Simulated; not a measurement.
# NH on Ru (Ruthenium) (111), part 2 of 4

Aim: for Ru (Ruthenium), cut and relax a (111) slab, then find where and how strongly NH adsorbs.

DFT PBE, scalar-relativistic, plane waves, PAW. The steps go on from the part before.

### 4 Start: NH, top (Ru)

Input file input.yaml:

```yaml
crystal:
  lattice:
    - [4.711221656, 0.0, 0.0]
    - [-2.355610828, 4.5068683396, 0.0]
    - [0.0, 0.0, 26.4830609425]
  atoms:
    - { symbol: Ru, position: [0.2347530605, 0.1361727876, 0.3209598777] }
    - { symbol: Ru, position: [0.1286542847, 0.5906419027, 0.3454399065] }
    - { symbol: Ru, position: [0.6892221755, 0.0451110178, 0.3699199352] }
    - { symbol: Ru, position: [0.5831233997, 0.4995801328, 0.394399964] }
    - { symbol: Ru, position: [0.1436912906, 0.9540492479, 0.4188799928] }
    - { symbol: Ru, position: [0.037919804, 0.4075941635, 0.4422884072] }
    - { symbol: Ru, position: [0.5932794418, 0.8608371523, 0.4665733772] }
    - { symbol: Ru, position: [0.4962070298, 0.3190707558, 0.4926880322] }
    - { symbol: Ru, position: [0.0565144876, 0.7685475609, 0.5167585849] }
    - { symbol: Ru, position: [0.9457921048, 0.2222710717, 0.5376165144] }
    - { symbol: Ru, position: [0.5117703632, 0.682096046, 0.558522263] }
    - { symbol: "N", position: [0.5117703632, 0.682096046, 0.6408390316] }
    - { symbol: H, position: [0.5509989227, 0.7214995218, 0.6785990172] }
basis:
  ecutwfc: 420
kpoints:
  mp_grid: { grid: [7, 7, 1] }
hamiltonian:
  xc: pbe
scf:
  occupations: { method: gaussian, width: 0.1 }
output:
  forces: true
  eigenvalues: true
relax:
  adjacent_minimum: "off"
  f_tol: 0.03
  max_steps: 70
  constraints: [{ sites: [0, 1, 2, 3, 4] }]
efield:
  axis: 3
  dipole_correction: true
```

Started as:

```sh
dft run input.yaml --threads 4 --pin off --max-ram 10240MiB --backend cpu --events-out ev --progress --plain --runs-dir out
```

Standard output:

```text
Warning: RAYON_NUM_THREADS=4 ignored (pool sized by the plan → 4); use --threads N
Engine: dft, x86_64-unknown-linux-gnu
Pseudopotentials: kind: paw
Pseudopotential: Ru, paw, valence charge 16, recommended cutoff 420 eV (normal), Ru.paw
Pseudopotential: N, paw, valence charge 5, recommended cutoff 420 eV (normal), N.paw
Pseudopotential: H, paw, valence charge 1, recommended cutoff 420 eV (normal), H.paw
Functional definition: PBE
  parameter kappa = 0.804
  parameter beta = 0.06672455060314922
  exchange = pbe_x(kappa = kappa, mu = beta*pi^2/3)
  correlation = pbe_c(beta = beta)
Crystal: 13 atoms, lattice volume = 562.311 Å³
Basis set: ecut = 420 eV, 10993 PW (Γ), exchange–correlation on 64×72×360 points (8 copies of the dense FFT grid, shifted against one another)
Bands: 110, of which v1, the nominal top of the filled ones, is band 91 counted from 1 (90 counted from 0)
Symmetry: 1 space group operations
Space group: P1 (ITA 1), of the structure as read, at distance tolerance 8.3e-5 Å
k-points: 25 of 49 (time reversal used)
Non-local potential: Ru, projectors of the file, l = 0: 3, l = 1: 2, l = 2: 2, l = 3: 1
Non-local potential: N, projectors of the file, l = 0: 2, l = 1: 2, l = 2: 1
Non-local potential: H, projectors of the file, l = 0: 2, l = 1: 1
PAW form: soft (Blöchl's): semilocal exchange-correlation on the pseudo side does not see the compensation charge
PAW one-centre angular grid: Ru, 590 points (default); XC on 64 Gauss nodes
PAW one-centre angular grid: N, 110 points (default); XC on 64 Gauss nodes
PAW one-centre angular grid: H, 110 points (default); XC on 64 Gauss nodes
Initial density: superposition of atomic densities (neutral atoms: chi_scale 0, normalization atom), corrected by the library's trained network
Initial wavefunctions: pseudopotential atomic-orbital guess
Functional: x = pbe(κ = 0.804, μ = 0.2195149727645171), c = pbe(β = 0.06672455060314922)
SCF iter   1: F=—  HF=-65055.069143 eV  |F-HF|=—  |Δ(HF+E_count)|=         —  Δρ=9.52e-3  dr2=2.39e0  ethr=1.77e-3  p=-0.131 e·Å  D=-4.23e-2 V/Å  ΔV_dip=1.12 eV  dr2_dipole=5.00e-1  V_vac-E_F(+/−)=5.20/4.08 eV  ⟨swp⟩=7.8  Hψ=11791  notcnv=0
efield: sawtooth ramp at fractional position 0.9498 (placed from the atoms, in the widest stretch of the axis that holds none; the zero of the levels goes with the place), width 0.1000; the density the first Hamiltonian is built on has a dipole p = -0.131 e·Å; the dipole correction subtracts the counter field D = -4.23e-2 V/Å, which shifts the + side's vacuum level by +1.12 eV against the − side's; the planar-averaged density in the ramp window peaks in size at 1.8e-5 e/Å³
preconditioner: auto → LDOS  [metal: Δε(μ)=0.010 eV  Ē_g=4.405 eV  σ=0.100 eV  W_gap=0.06  n_scr=108 (ndim 8)  ℏωp=15.2 eV  f_vac=0.627  D(μ)=13.43/eV (n_scr^D=94)  β→1.0]
SCF iter   2: F=—  HF=-65055.049439 eV  |F-HF|=—  |Δ(HF+E_count)|=   1.97e-2  Δρ=5.13e-3  dr2=3.39e-1  ethr=1.31e-3  p=-0.071 e·Å  D=-2.29e-2 V/Å  ΔV_dip=0.61 eV  dr2_dipole=1.48e-3  V_vac-E_F(+/−)=4.93/4.33 eV  ⟨swp⟩=1.0  Hψ=3176  notcnv=0  defer=58
SCF iter   3: F=—  HF=-65055.040146 eV  |F-HF|=—  |Δ(HF+E_count)|=   9.29e-3  Δρ=1.55e-3  dr2=2.95e-2  ethr=1.86e-4  p=-0.064 e·Å  D=-2.06e-2 V/Å  ΔV_dip=0.55 eV  dr2_dipole=7.13e-5  V_vac-E_F(+/−)=4.88/4.34 eV  ⟨swp⟩=1.9  Hψ=3041  notcnv=0  defer=113
SCF iter   4: F=—  HF=-65055.038998 eV  |F-HF|=—  |Δ(HF+E_count)|=   1.15e-3  Δρ=2.53e-4  dr2=6.04e-4  ethr=1.62e-5  p=-0.063 e·Å  D=-2.02e-2 V/Å  ΔV_dip=0.54 eV  dr2_dipole=4.06e-5  V_vac-E_F(+/−)=4.89/4.35 eV  ⟨swp⟩=2.0  Hψ=3652  notcnv=0  defer=113
SCF iter   5: F=—  HF=-65055.039132 eV  |F-HF|=—  |Δ(HF+E_count)|=   1.34e-4  Δρ=7.55e-5  dr2=2.94e-5  ethr=3.32e-7  p=-0.062 e·Å  D=-1.98e-2 V/Å  ΔV_dip=0.53 eV  dr2_dipole=2.48e-8  V_vac-E_F(+/−)=4.88/4.36 eV  ⟨swp⟩=2.7  Hψ=4723  notcnv=0  defer=46
SCF iter   6: F=-65055.039159 eV  HF=-65055.039162 eV  |F-HF|=3.12e-6  |Δ(HF+E_count)|=   3.00e-5  Δρ=2.81e-5  dr2=1.02e-5  ethr=1.24e-8  p=-0.061 e·Å  D=-1.97e-2 V/Å  ΔV_dip=0.52 eV  dr2_dipole=2.09e-7  V_vac-E_F(+/−)=4.88/4.36 eV  ⟨swp⟩=13.7  Hψ=13242  notcnv=0
SCF 1 converged in 6 iterations: F = -65055.039159 eV  dr2 = 1.02e-5
relax step   1: F+E_penalty+E_count = -65055.03915876 eV  Δ(F+E_penalty+E_count) = +0.000e0 eV  max|allowed force component| = 6.067e0 eV/Å  Δτ_max = 0.0000 Å  (6 SCF iters, dr2 threshold 2.25e-5 eV, accepted)
[... from here on, the SCF cycles and remarks between the steps are left out ...]
relax step   2: F+E_penalty+E_count = -65056.78655985 eV  Δ(F+E_penalty+E_count) = -1.747e0 eV  max|allowed force component| = 2.073e0 eV/Å  Δτ_max = 0.1906 Å  (6 SCF iters, dr2 threshold 1.00e-4 eV, accepted)
relax step   3: F+E_penalty+E_count = -65056.78096530 eV  Δ(F+E_penalty+E_count) = +5.595e-3 eV  max|allowed force component| = 4.299e0 eV/Å  Δτ_max = 0.1947 Å  (6 SCF iters, dr2 threshold 1.00e-4 eV, rejected (line search))
relax step   4: F+E_penalty+E_count = -65056.93144499 eV  Δ(F+E_penalty+E_count) = -1.449e-1 eV  max|allowed force component| = 3.396e-1 eV/Å  Δτ_max = 0.0947 Å  (9 SCF iters, accepted)
relax step   5: F+E_penalty+E_count = -65056.95671470 eV  Δ(F+E_penalty+E_count) = -2.527e-2 eV  max|allowed force component| = 1.527e-1 eV/Å  Δτ_max = 0.0972 Å  (6 SCF iters, dr2 threshold 7.21e-6 eV, accepted)
relax step   6: F+E_penalty+E_count = -65056.96568542 eV  Δ(F+E_penalty+E_count) = -8.971e-3 eV  max|allowed force component| = 1.116e-1 eV/Å  Δτ_max = 0.1500 Å  (6 SCF iters, dr2 threshold 1.46e-6 eV, accepted)
relax step   7: F+E_penalty+E_count = -65056.97317069 eV  Δ(F+E_penalty+E_count) = -7.485e-3 eV  max|allowed force component| = 4.638e-1 eV/Å  Δτ_max = 0.1940 Å  (6 SCF iters, dr2 threshold 2.52e-6 eV, accepted)
relax step   8: F+E_penalty+E_count = -65056.98062235 eV  Δ(F+E_penalty+E_count) = -7.452e-3 eV  max|allowed force component| = 5.134e-1 eV/Å  Δτ_max = 0.1944 Å  (5 SCF iters, dr2 threshold 1.00e-4 eV, accepted)
relax step   9: F+E_penalty+E_count = -65056.99833395 eV  Δ(F+E_penalty+E_count) = -1.771e-2 eV  max|allowed force component| = 1.869e-1 eV/Å  Δτ_max = 0.2000 Å  (5 SCF iters, dr2 threshold 1.00e-4 eV, accepted)
relax step  10: F+E_penalty+E_count = -65057.00510645 eV  Δ(F+E_penalty+E_count) = -6.773e-3 eV  max|allowed force component| = 1.856e-1 eV/Å  Δτ_max = 0.1947 Å  (6 SCF iters, dr2 threshold 4.63e-6 eV, accepted)
relax step  11: F+E_penalty+E_count = -65057.00710880 eV  Δ(F+E_penalty+E_count) = -2.002e-3 eV  max|allowed force component| = 1.236e-1 eV/Å  Δτ_max = 0.0866 Å  (5 SCF iters, dr2 threshold 4.56e-6 eV, accepted)
relax step  12: F+E_penalty+E_count = -65057.00867404 eV  Δ(F+E_penalty+E_count) = -1.565e-3 eV  max|allowed force component| = 1.384e-1 eV/Å  Δτ_max = 0.1157 Å  (5 SCF iters, dr2 threshold 6.78e-6 eV, accepted)
relax step  13: F+E_penalty+E_count = -65057.00826836 eV  Δ(F+E_penalty+E_count) = +4.057e-4 eV  max|allowed force component| = 2.002e-1 eV/Å  Δτ_max = 0.0601 Å  (5 SCF iters, dr2 threshold 8.50e-6 eV, rejected (line search))
relax step  14: F+E_penalty+E_count = -65057.00947252 eV  Δ(F+E_penalty+E_count) = -7.985e-4 eV  max|allowed force component| = 8.235e-3 eV/Å  Δτ_max = 0.0292 Å  (7 SCF iters, accepted)
relax step  15: F+E_penalty+E_count = -65057.00962940 eV  Δ(F+E_penalty+E_count) = -1.569e-4 eV  max|allowed force component| = 3.733e-2 eV/Å  Δτ_max = 0.0737 Å  (6 SCF iters, accepted)
relax step  16: F+E_penalty+E_count = -65057.00941574 eV  Δ(F+E_penalty+E_count) = +2.137e-4 eV  max|allowed force component| = 8.340e-2 eV/Å  Δτ_max = 0.0708 Å  (7 SCF iters, rejected (line search))
relax step  17: F+E_penalty+E_count = -65057.00992137 eV  Δ(F+E_penalty+E_count) = -2.920e-4 eV  max|allowed force component| = 1.521e-2 eV/Å  Δτ_max = 0.0345 Å  (6 SCF iters, accepted)
SCF converged after 6 iterations
Free energy (F): -65057.009921 eV
Harris-Foulkes:  -65057.009921 eV  (|F-HF|=5.75e-8)
Internal energy: -65056.934187 eV  (E = F + TS)
E sigma→0 (E₀):  -65056.972054 eV
Entropy (-TS):   -0.075735 eV (-5.826 meV/atom)
Fermi energy:    3.190986 eV
Dipole field:    D = -0.001659 V/Å  (p = -0.005157 e·Å, saw-weighted, corrected)
Work function:   Φ+ = 4.4323 eV   Φ− = 4.3883 eV
Levels:          The Fermi level and band energies are counted from a zero that moves with the ramp; work functions are not
--- Per-component energies (eV) ---
  E_band       = -4155.449122
  E_kinetic    = 5782.511722
  E_local      = -334006.308265  (includes V_loc(G=0)·N_el)
  E_nonlocal   = 3828.680806
  E_hartree    = 162700.789017
  E_xc         = -2150.866475
  E_vxc        = -2699.660438  (∫ρ·V_xc dr)
  E_paw        = -38198.009843  (= ΣΔE_a)
  E_vpaw       = -2461.870760  (= ΣTr[D̂ρ^β])
  E_aug_tail   = -0.003275  (compensation charges beyond the density's cutoff)
  E_efield     = 0.000004  (sawtooth field / dipole correction)
  E_vefield    = -0.411108  (∫n·V_field dr)
  E_ewald      = 136986.272122
  E_smearing   = -0.075735  (= −TS)
  E_closure    = -0.000000  (closes the sum)
  Σ components = -65057.009921   (vs F -65057.009921, Δ=0.00e0)
--- Forces (eV/Å), atoms counted from 1 ---
  atom   1  Ru     0.20655722    -0.06303314     1.68352235
  atom   2  Ru    -0.15933979     0.02202577     0.42011525
  atom   3  Ru     0.15359679     0.27302348    -0.74537210
  atom   4  Ru     0.19996494    -0.30922797    -0.89372451
  atom   5  Ru    -0.39984062     0.07527573    -0.45657819
  atom   6  Ru     0.00434476     0.00162465    -0.00298013
  atom   7  Ru     0.00124267     0.00601758    -0.00508903
  atom   8  Ru    -0.00252976     0.00070174    -0.00226297
  atom   9  Ru     0.00142271    -0.00016989    -0.00187566
  atom  10  Ru    -0.00449861    -0.00323437     0.00300497
  atom  11  Ru    -0.00098104    -0.00101897     0.01135447
  atom  12  N      0.01521149     0.00872198     0.00408351
  atom  13  H     -0.01508324    -0.01068219    -0.01414348
  max |Σ_I F_I| component: 6.75e-5 eV/Å
--- Band table (eV; the first three rows and the last of 25) ---
  k-point 0: bands = ["-70.0647", "-69.9472", "-69.8352", "-69.8158", "-69.7818", "-69.7532", "-69.6218", "-69.5922", "-69.4488", "-69.3999", "-69.0879", "-40.7075", "-40.3430", "-40.2895", "-40.2750", "-40.1259", "-40.1216", "-40.0657", "-40.0094", "-39.9815", "-39.9380", "-39.8993", "-39.7634", "-39.7148", "-39.6973", "-39.6550", "-39.6220", "-39.6125", "-39.5791", "-39.5467", "-39.5084", "-39.5033", "-39.4640", "-39.4277", "-39.4033", "-39.3881", "-39.3665", "-39.2989", "-39.2734", "-39.2250", "-39.2163", "-39.1023", "-39.0025", "-38.9533", "-12.0224", "-4.3132", "-3.8540", "-2.4609", "-2.3222", "-2.2997", "-2.2643", "-1.6687", "-1.5344", "-1.4866", "-1.3758", "-1.2775", "-1.1335", "-0.9635", "-0.8791", "-0.8132", "-0.7192", "-0.6005", "-0.4049", "-0.1684", "-0.1433", "0.2216", "0.4200", "0.5006", "0.6351", "0.6970", "0.8029", "0.8718", "0.9191", "1.0540", "1.0828", "1.2074", "1.3046", "1.3446", "1.5303", "1.5998", "1.7324", "1.7839", "1.8073", "2.0040", "2.0940", "2.2179", "2.3572", "2.5484", "2.7210", "2.8410", "2.9897", "3.0411", "3.2618", "3.4687", "3.5889", "3.7572", "3.9159", "4.0045", "4.1455", "4.2832", "4.3729", "4.4457", "4.5580", "4.6369", "4.6948", "5.0833", "5.9022", "6.4435", "7.1694", "7.3389"]
[... 3 lines left out ...]
--- Relaxed structure (17 steps of the walk, 14 accepted, 0 SCFs on fresh bases) ---
  F+E_penalty+E_count = -65057.00992137 eV   max|allowed force component| = 1.521e-2 eV/Å
  atoms:
    - { symbol: Ru, position: [0.2347530605, 0.1361727876, 0.3209598777] }
    - { symbol: Ru, position: [0.1286542847, 0.5906419027, 0.3454399065] }
    - { symbol: Ru, position: [0.6892221755, 0.0451110178, 0.3699199352] }
    - { symbol: Ru, position: [0.5831233997, 0.4995801328, 0.394399964] }
    - { symbol: Ru, position: [0.14369129059999997, 0.9540492479, 0.41887999280000004] }
    - { symbol: Ru, position: [0.03604370505016588, 0.40654062392346313, 0.44267619149198134] }
    - { symbol: Ru, position: [0.59240737539662, 0.8617039168027196, 0.46686832817187657] }
    - { symbol: Ru, position: [0.4993824838249333, 0.3232185081995348, 0.49190989895530635] }
    - { symbol: Ru, position: [0.05891792395905299, 0.776006873134506, 0.5153452820662235] }
    - { symbol: Ru, position: [0.9521523710428572, 0.23438938798120357, 0.5363532924461868] }
    - { symbol: Ru, position: [0.508227780183337, 0.685744542873796, 0.5617052166227142] }
    - { symbol: N, position: [0.6240738401892134, 0.7542587287488178, 0.6246767416240098] }
    - { symbol: H, position: [0.8061010298077007, 0.8587125404938092, 0.6503623091118769] }
```

Run time: 8.8 min. Hardware: 4 threads of Intel Xeon Platinum 8488C (Sapphire Rapids), shared host; peak memory 2.2 GiB.

Relaxation path:

```csv
step,E - E(step 1) (eV/cell),largest force component (eV/Å)
1,0.0000,6.0665
2,-1.7474,2.0732
3,-1.7418,4.2986
4,-1.8923,0.3396
5,-1.9176,0.1527
6,-1.9265,0.1116
7,-1.9340,0.4638
8,-1.9415,0.5134
9,-1.9592,0.1869
10,-1.9659,0.1856
11,-1.9679,0.1236
12,-1.9695,0.1384
13,-1.9691,0.2002
14,-1.9703,0.0082
15,-1.9705,0.0373
16,-1.9703,0.0834
17,-1.9708,0.0152
```

Step 1 is the start. Steps 3, 13, 16 were tried and not accepted.

From the log: work function 4.43 eV (top face), 4.39 eV (bottom face); dipole along +c -0.005 e·Å per cell.

Plane-averaged electrostatic potential energy of an electron across the slab, counted from the Fermi level:

z (Å), V (eV) and a bar:
```
     2.65       4.39 ##############################
     2.94       4.39 ##############################
     3.53       4.39 ##############################
     3.83       4.39 ##############################
     4.41       4.39 ##############################
     4.71       4.39 ##############################
     5.00       4.38 ##############################
     5.59       4.37 ##############################
     5.89       4.36 ##############################
     6.47       4.25 ##############################
     6.77       4.11 ##############################
     7.06       3.81 #############################
     7.65       1.73 ##########################
     7.94      -1.71 #####################
     8.53     -10.26 ########
     8.83     -12.81 ####
     9.42     -14.06 ###
     9.71     -14.20 ##
    10.00     -14.34 ##
    10.59     -14.50 ##
    10.89     -14.65 ##
    11.48     -14.85 #
    11.77     -14.79 ##
    12.06     -14.67 ##
    12.65     -14.46 ##
    12.95     -14.64 ##
    13.54     -15.72 
    13.83     -15.85 
    14.12     -15.31 #
    14.71     -11.77 ######
    15.01      -8.00 ############
    15.60       0.65 ########################
    15.89       2.72 ###########################
    16.18       2.05 ##########################
    16.77       1.39 #########################
    17.07       2.34 ###########################
    17.66       4.04 #############################
    17.95       4.29 ##############################
    18.54       4.41 ##############################
    18.83       4.42 ##############################
    19.13       4.43 ##############################
    19.72       4.43 ##############################
    20.01       4.43 ##############################
    20.60       4.43 ##############################
    20.89       4.43 ##############################
    21.19       4.43 ##############################
    21.77       4.43 ##############################
    22.07       4.43 ##############################
    22.66       4.43 ##############################
    22.95       4.43 ##############################
```

[end of part 2 of 4]
